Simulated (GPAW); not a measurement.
HfZrCN:

```
Hf Zr N C
1.0
     1.63761    0.94547    5.36163
    -1.63761    0.94547    5.36163
     0.00000   -1.89095    5.36163
Hf Zr N C
1 1 1 1
Direct
  0.00096 0.00096 0.00096
  0.49870 0.49870 0.49870
  0.25240 0.25240 0.25240
  0.74794 0.74794 0.74794
```

The cell comes from a database or a generator and needn't be the stable form of this composition.

Base run:

| Property | Result |
| --- | --- |
| Program | GPAW 26.7.0 |
| Functional | LDA |
| Potentials or basis | the program's PAW data sets (release 1.2.1) made for this functional |
| Cutoff | 600 eV |
| Basis | pw |
| k mesh | 8 × 8 × 8 |
| Occupations | fermi-dirac, width 0.05 eV |
| Spin | no spin polarisation |

Its results: band gap on the k mesh none (metal or under the smearing width); pressure -16.3 GPa; largest force 0.262 eV/Å.

Problem. The run is repeated on the same cell with these changes: functional from LDA to PBEsol; potentials or basis from the program's PAW data sets (release 1.2.1) made for this functional to PAW data sets generated in the run's folder for this functional. What comes out?

Solution. Band gap on the k mesh none (metal or under the smearing width); pressure -10.6 GPa; largest force 0.307 eV/Å.

Caveats: the cutoff is short for stress and forces, so pressures can be off by a GPa or more; so large a pressure means that the cell lies far from this level's equilibrium, or that cutoff or potentials fall short (some runs).

Not every run made on this cell is shown here.

Wall-clock times with 4 atoms in the input: LDA single point, 3.1 min; PBEsol single point, 3.2 min. They ran on one thread of Arm Neoverse V2. This isn't a like-for-like benchmark. The hosts were shared, so the times are rough.
